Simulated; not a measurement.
# ZnSi3N: what a guessed cell relaxes into, part 4 of 4

The task: take a trial cell of ZnSi3N to zero force and stress.

DFT PBE, scalar-relativistic, plane waves, PAW.

### 8 Summary of results

The summary covers parts 1 to 4. Changes of volume or cell count from the first structure of part 1.

```
                                                              quantity                                                                      value
                                symmetry at the end (tolerance 0.05 Å)                                                  space group P4mm (No. 99)
                                                     conventional cell  a = 3.929 Å, b = 3.929 Å, c = 5.677 Å, α = 90.00°, β = 90.00°, γ = 90.00°
                                                                volume                                                              17.52 Å³/atom
energy over the elements (uncorrected; H, N, O, F and Cl as molecules)                                                              +0.50 eV/atom
                                                       gap on the mesh                                                               none (metal)
```

The space group P4mm (No. 99) is kept, and the volume per atom grows by 24.0 % from the first guess. With a positive formation energy it can't be a ground state. No finished test with a distortion of lower symmetry is shown, so the end may be a saddle point. A spin-polarised run here lost its starting moments, which speaks against magnetism, though one start doesn't rule it out. Other magnetic orders were not searched.

Timing: 6 of the runs behind this (inputs of 5 atoms) took 2.9 s to 2.6 min of wall time each (median 18 s), on one thread of Intel Xeon at 2.7 GHz. For example: PBE single point (3 runs), 2.9 to 14 s each; PBE cell relaxation (2 runs), 55 s to 2.6 min each. Launch command: `dft run input.yaml --threads 1 --pin off --max-ram 2560MiB --backend cpu --events-out ev --progress --plain --runs-dir out`. This isn't a like-for-like benchmark. The hosts were shared with other jobs. The program was a development build.
